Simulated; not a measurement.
# WSe2: relaxation, part 3 of 3

The task: find the equilibrium structure of WSe2.

DFT PBE+D3(BJ), scalar-relativistic, plane waves, PAW. Earlier steps stand in the parts before.

### 4 Changed: hubbard.sites [{species: W, l: d, u_eff: 8.0}], hubbard.double_counting fll, ecutwfc left out

Contents of input.yaml:

```yaml
crystal:
  lattice:
    - [3.2790216106, 0.0, 0.0]
    - [-1.6395108053, 2.8397160143, 0.0]
    - [0.0, 0.0, 12.7878978659]
  atoms:
    - { symbol: W, position: [0.3333333333, 0.6666666667, 0.25] }
    - { symbol: W, position: [0.6666666667, 0.3333333333, 0.75] }
    - { symbol: Se, position: [0.3333333333, 0.6666666667, 0.6182859556] }
    - { symbol: Se, position: [0.6666666667, 0.3333333333, 0.1182859556] }
    - { symbol: Se, position: [0.3333333333, 0.6666666667, 0.8817140444] }
    - { symbol: Se, position: [0.6666666667, 0.3333333333, 0.3817140444] }
kpoints:
  mp_grid: { grid: [9, 9, 2] }
hamiltonian:
  xc: pbe
  pseudopotentials: { kind: paw, paw: { folder: soft_1 } }
  dispersion: d3bj
  hubbard: { sites: [{ species: W, l: d, u_eff: 8.0 }], double_counting: fll }
scf:
  occupations: { method: gaussian, width: 0.02 }
output:
  forces: true
  eigenvalues: true
  stress: true
```

Launch:

```sh
dft run input.yaml --threads 4 --pin off --max-ram 8192MiB --backend cpu --events-out ev --progress --plain --runs-dir out
```

Output:

```text
Warning: RAYON_NUM_THREADS=4 ignored (pool sized by the plan → 4); use --threads N
W: projections on atomic orbitals take those of the free atom [Kr 4d10 4f14] 5s2 5p6 5d4 6s2, of charge +0.00 (hamiltonian.pseudopotentials.projection_atoms); the dataset's partial waves leave at most 6.5e-5 of an orbital's norm unspanned inside its sphere
Se: projections on atomic orbitals take those of the free atom [Ar] 3d10 4s2 4p4, of charge +0.00 (hamiltonian.pseudopotentials.projection_atoms); the dataset's partial waves leave at most 2.3e-6 of an orbital's norm unspanned inside its sphere
Engine: dft, x86_64-unknown-linux-gnu
Pseudopotentials: kind: paw
Pseudopotential: W, paw, valence charge 14, recommended cutoff 420 eV (normal), <dir>
Pseudopotential: Se, paw, valence charge 16, recommended cutoff 420 eV (normal), <dir>
Functional definition: PBE
  parameter kappa = 0.804
  parameter beta = 0.06672455060314922
  exchange = pbe_x(kappa = kappa, mu = beta*pi^2/3)
  correlation = pbe_c(beta = beta)
Crystal: 6 atoms, lattice volume = 119.074 Å³
Basis set: ecut = 420 eV, 2347 PW (Γ), exchange–correlation on 48×48×180 points (8 copies of the dense FFT grid, shifted against one another)
Bands: 56, of which v1, the nominal top of the filled ones, is band 46 counted from 1 (45 counted from 0)
Symmetry: 24 space group operations
Space group: P63/mmc (ITA 194), of the structure as read, at distance tolerance 4.9e-5 Å
k-points: 24 of 162
Non-local potential: W, projectors of the file, l = 0: 3, l = 1: 2, l = 2: 2, l = 3: 1
Non-local potential: Se, projectors of the file, l = 0: 2, l = 1: 2, l = 2: 3, l = 3: 1
PAW form: soft (Blöchl's): semilocal exchange-correlation on the pseudo side does not see the compensation charge
PAW one-centre angular grid: W, 590 points (default); XC on 64 Gauss nodes
PAW one-centre angular grid: Se, 590 points (default); XC on 64 Gauss nodes
Initial density: superposition of atomic densities (chi_scale 0.1, normalization cell, long waves of neutral atoms under a Hubbard term (reshape's long-wave potential 0.03 eV rms, cloud 2.82 Å wide))
Initial wavefunctions: pseudopotential atomic-orbital guess
Functional: x = pbe(κ = 0.804, μ = 0.2195149727645171), c = pbe(β = 0.06672455060314922)
iter 1 solved again at ethr=2.75e-3 eV; its pass at ethr=3.10e-3 eV (dr2=2.53e0 eV) is discarded
SCF iter   1: F=—  HF=-42634.156172 eV  |F-HF|=—  |Δ(HF+E_count)|=         —  Δρ=3.57e-2  dr2=2.55e0  ethr=2.75e-3  ⟨swp⟩=1.0  Hψ=6288  notcnv=0
preconditioner: auto → Resta (q_TF=auto, 2.613 Å⁻¹)  ε∞=6.0  [insulator: Δε(μ)=0.979 eV  Ē_g=9.123 eV  σ=0.020 eV  W_gap=1.00  n_scr=40 (ndim 8)  ℏωp=20.4 eV  f_vac=0.013  D(μ)=0.00/eV (n_scr^D=0)  ε∞_Penn≈6.0]
SCF iter   2: F=—  HF=-42634.348937 eV  |F-HF|=—  |Δ(HF+E_count)|=   1.93e-1  Δρ=2.05e-2  dr2=1.23e0  ethr=2.75e-3  ⟨swp⟩=2.0  Hψ=1782  notcnv=0
SCF iter   3: F=—  HF=-42634.429572 eV  |F-HF|=—  |Δ(HF+E_count)|=   8.06e-2  Δρ=9.93e-3  dr2=2.72e-1  ethr=1.34e-3  ⟨swp⟩=3.0  Hψ=2113  notcnv=0  defer=55
SCF iter   4: F=—  HF=-42634.414828 eV  |F-HF|=—  |Δ(HF+E_count)|=   1.47e-2  Δρ=4.09e-3  dr2=1.89e-2  ethr=2.96e-4  ⟨swp⟩=3.2  Hψ=2385  notcnv=0  defer=67
SCF iter   5: F=—  HF=-42634.445935 eV  |F-HF|=—  |Δ(HF+E_count)|=   3.11e-2  Δρ=2.19e-3  dr2=4.40e-3  ethr=2.05e-5  ⟨swp⟩=2.3  Hψ=2569  notcnv=0  defer=67
SCF iter   6: F=—  HF=-42634.454491 eV  |F-HF|=—  |Δ(HF+E_count)|=   8.56e-3  Δρ=1.59e-3  dr2=2.38e-3  ethr=4.78e-6  ⟨swp⟩=2.0  Hψ=2661  notcnv=0  defer=68
SCF iter   7: F=—  HF=-42634.462979 eV  |F-HF|=—  |Δ(HF+E_count)|=   8.49e-3  Δρ=8.36e-4  dr2=7.83e-4  ethr=2.59e-6  ⟨swp⟩=2.2  Hψ=2640  notcnv=0  defer=68
SCF iter   8: F=—  HF=-42634.465586 eV  |F-HF|=—  |Δ(HF+E_count)|=   2.61e-3  Δρ=2.71e-4  dr2=7.39e-5  ethr=8.51e-7  ⟨swp⟩=2.7  Hψ=2660  notcnv=0  defer=68
SCF iter   9: F=—  HF=-42634.465693 eV  |F-HF|=—  |Δ(HF+E_count)|=   1.07e-4  Δρ=1.03e-4  dr2=1.89e-5  ethr=8.04e-8  ⟨swp⟩=2.0  Hψ=2440  notcnv=0  defer=68
SCF iter  10: F=—  HF=-42634.465705 eV  |F-HF|=—  |Δ(HF+E_count)|=   1.24e-5  Δρ=2.80e-5  dr2=1.71e-6  ethr=2.05e-8  ⟨swp⟩=2.0  Hψ=1694  notcnv=0  defer=68
SCF iter  11: F=—  HF=-42634.465706 eV  |F-HF|=—  |Δ(HF+E_count)|=   8.44e-7  Δρ=1.15e-5  dr2=1.41e-7  ethr=1.86e-9  ⟨swp⟩=2.0  Hψ=2227  notcnv=0  defer=68
SCF iter  12: F=-42634.465706 eV  HF=-42634.465706 eV  |F-HF|=1.02e-8  |Δ(HF+E_count)|=   2.36e-7  Δρ=2.49e-6  dr2=6.77e-9  ethr=1.09e-10  ⟨swp⟩=10.0  Hψ=5575  notcnv=0
SCF 1 converged in 12 iterations: F = -42634.465706 eV  dr2 = 6.77e-9
SCF converged after 12 iterations
Free energy (F): -42634.465706 eV
Harris-Foulkes:  -42634.465706 eV  (|F-HF|=1.02e-8)
Internal energy: -42634.465706 eV  (E = F + TS)
E sigma→0 (E₀):  -42634.465706 eV
Fermi energy:    12.963358 eV
--- Per-component energies (eV) ---
  E_band       = -1683.639160
  E_kinetic    = 1291.752774
  E_local      = -11866.752358  (includes V_loc(G=0)·N_el)
  E_nonlocal   = -1467.769028
  E_hartree    = 6131.893754
  E_xc         = -878.591384
  E_vxc        = -828.151779  (∫ρ·V_xc dr)
  E_hubbard    = 19.192647  (on-site DFT+U / exact-exchange correction)
  E_vhub       = -1.648592  (the Hubbard potential's part of the band-sum identity)
  E_paw        = -25674.759445  (= ΣΔE_a)
  E_vpaw       = -1074.855091  (= ΣTr[D̂ρ^β])
  E_aug_tail   = -0.001264  (compensation charges beyond the density's cutoff)
  E_ewald      = -10186.577614
  E_disp       = -2.853787  (pairwise vdW)
  E_smearing   = -0.000000  (= −TS)
  E_closure    = 0.000000  (closes the sum)
  Σ components = -42634.465706   (vs F -42634.465706, Δ=0.00e0)
--- Forces (eV/Å), atoms counted from 1 ---
  atom   1  W      0.00000000     0.00000000     0.00000000
  atom   2  W      0.00000000    -0.00000000     0.00000000
  atom   3  Se    -0.00000000     0.00000000     0.02525920
  atom   4  Se     0.00000000    -0.00000000     0.02525920
  atom   5  Se    -0.00000000     0.00000000    -0.02525920
  atom   6  Se     0.00000000    -0.00000000    -0.02525920
  max |Σ_I F_I| component: 2.89e-18 eV/Å
--- Stress (GPa, compression-positive) ---
        2.792260       0.000000       0.000000
        0.000000       2.792260       0.000000
        0.000000       0.000000      -0.562556
  P = ⅓ Tr σ = 1.6740 GPa (16.740 kbar)
--- Band table (eV; the first three rows and the last of 24) ---
  k-point 0: bands = ["-61.4110", "-61.4104", "-34.8346", "-34.8346", "-34.8346", "-34.8346", "-34.8339", "-34.8339", "-34.8339", "-34.8339", "-34.8031", "-34.8031", "-34.8026", "-34.8026", "-34.8019", "-34.8019", "-34.8015", "-34.8015", "-34.7904", "-34.7900", "-34.7878", "-34.7875", "-25.6374", "-25.6374", "-25.6374", "-25.6374", "-25.4487", "-25.4487", "-2.3661", "-2.0497", "-1.2055", "-0.6861", "5.2730", "6.2781", "9.2042", "10.4151", "10.4151", "10.4379", "10.4379", "10.7226", "11.7357", "11.7357", "11.8158", "11.8158", "12.0337", "12.1179", "15.7069", "15.7069", "15.8190", "15.8190", "15.8726", "15.8726", "15.9643", "15.9643", "17.4529", "18.1364"]
  k-point 1: bands = ["-61.4107", "-61.4107", "-34.8346", "-34.8346", "-34.8346", "-34.8346", "-34.8339", "-34.8339", "-34.8339", "-34.8339", "-34.8029", "-34.8029", "-34.8029", "-34.8029", "-34.8017", "-34.8017", "-34.8017", "-34.8017", "-34.7902", "-34.7902", "-34.7877", "-34.7877", "-25.6374", "-25.6374", "-25.6374", "-25.6374", "-25.4487", "-25.4487", "-2.2361", "-2.2361", "-0.9218", "-0.9218", "5.7166", "5.7166", "9.9815", "9.9815", "10.4262", "10.4262", "10.4262", "10.4262", "11.7756", "11.7756", "11.7756", "11.7756", "12.1009", "12.1009", "15.7679", "15.7679", "15.7679", "15.7679", "15.9130", "15.9130", "15.9130", "15.9130", "17.8355", "17.8355"]
  k-point 2: bands = ["-61.4088", "-61.4084", "-34.8346", "-34.8345", "-34.8341", "-34.8340", "-34.8340", "-34.8340", "-34.8334", "-34.8334", "-34.8032", "-34.8032", "-34.8027", "-34.8027", "-34.8023", "-34.8020", "-34.8018", "-34.8015", "-34.7900", "-34.7898", "-34.7876", "-34.7872", "-25.6667", "-25.6666", "-25.6440", "-25.6440", "-25.4426", "-25.4426", "-2.1773", "-1.8625", "-1.0868", "-0.5904", "5.5386", "6.5456", "9.0885", "9.8353", "9.8904", "10.5832", "10.6225", "10.7653", "10.9440", "11.4129", "11.5083", "11.5620", "11.8799", "12.1773", "15.1416", "15.3775", "15.4541", "15.5556", "15.6998", "15.7616", "16.0872", "16.2315", "18.4084", "18.9826"]
  k-point 23: bands = ["-61.3958", "-61.3958", "-34.8327", "-34.8327", "-34.8316", "-34.8316", "-34.8315", "-34.8315", "-34.8312", "-34.8312", "-34.8050", "-34.8050", "-34.8041", "-34.8041", "-34.8029", "-34.8029", "-34.8028", "-34.8028", "-34.7873", "-34.7873", "-34.7850", "-34.7850", "-25.8164", "-25.8164", "-25.7910", "-25.7910", "-25.3915", "-25.3915", "0.1722", "0.1722", "0.3195", "0.3195", "7.0583", "7.0583", "7.3813", "7.3813", "8.2516", "8.2516", "8.5751", "8.5751", "9.6223", "9.6223", "10.3080", "10.3080", "12.6869", "12.6869", "13.0750", "13.0750", "15.5625", "15.5625", "16.1975", "16.1975", "17.5276", "17.5276", "19.2419", "19.2419"]
Occupation matrices written to <dir>
```

Run time: 4.7 s. Hardware: 4 threads of AMD EPYC 7R43 (Zen 3), shared host; peak memory 0.64 GiB.

| run | ending | energy change | pressure (GPa) | gap (eV) | force (eV/Å) | cycles | time |
| --- | --- | --- | --- | --- | --- | --- | --- |
| step 3 | converged | 0 | 0.0 | 1.00 | 0.00 | - | 19 s |
| variant | converged | +3.30 eV/atom (U changed: no physical gain or loss) | 1.7 | 0.22 | 0.03 | 12 | 4.7 s |

Changing the Hubbard U moves the energy by +3.30 eV/atom, and the pressure goes from 0.0 to 1.7 GPa, the gap on the mesh goes from 1.00 to 0.22 eV and the largest force goes from 0.00 to 0.03 eV/Å. The U term adds an energy of its own, so the shift says nothing about which run is better.

### 5 What came out

This closing draws on all 3 parts. Changes of volume or cell count from the first structure of part 1.

| quantity | value |
| --- | --- |
| relaxed cell | a = 3.279 Å, b = 3.279 Å, c = 12.788 Å, α = 90.00°, β = 90.00°, γ = 120.00° |
| space group (0.01 Å) | P6_3/mmc (No. 194) |
| volume | 19.85 Å³/atom |
| gap on the mesh | 1.00 eV |
| step 4, run with hubbard.sites [{species: W, l: d, u_eff: 8.0}], hubbard.double_counting fll, ecutwfc left out (against step 3) | +3.30 eV/atom; the pressure goes from 0.0 to 1.7 GPa; the gap on the mesh goes from 1.00 to 0.22 eV |

The relaxed volume is 2.1 % smaller than at the start. The start is a reported cell, which holds thermal expansion that this zero-temperature run lacks. Measured lattice constant a of WSe2: 3.282 Å (quoted in “Random anion distribution in MSxSe2−x (M = Mo, W) crystals and nanosheets”, 2018, pmc:9078701). This calculation gives 3.279 Å (-0.1 %). Against the measured lattice constant c of WSe2, 12.96 Å (quoted in “Random anion distribution in MSxSe2−x (M = Mo, W) crystals and nanosheets”, 2018, pmc:9078701), the calculated 12.788 Å is off by -1.3 %. 3 values of this kind are on record (12.95 to 12.977 Å); this one was drawn at random among those near their median, those with a stated uncertainty first. That is the cell relaxed with PBE+D3(BJ), without thermal expansion or zero-point motion. These runs have no spin-orbit coupling; with W it would split and shift bands.
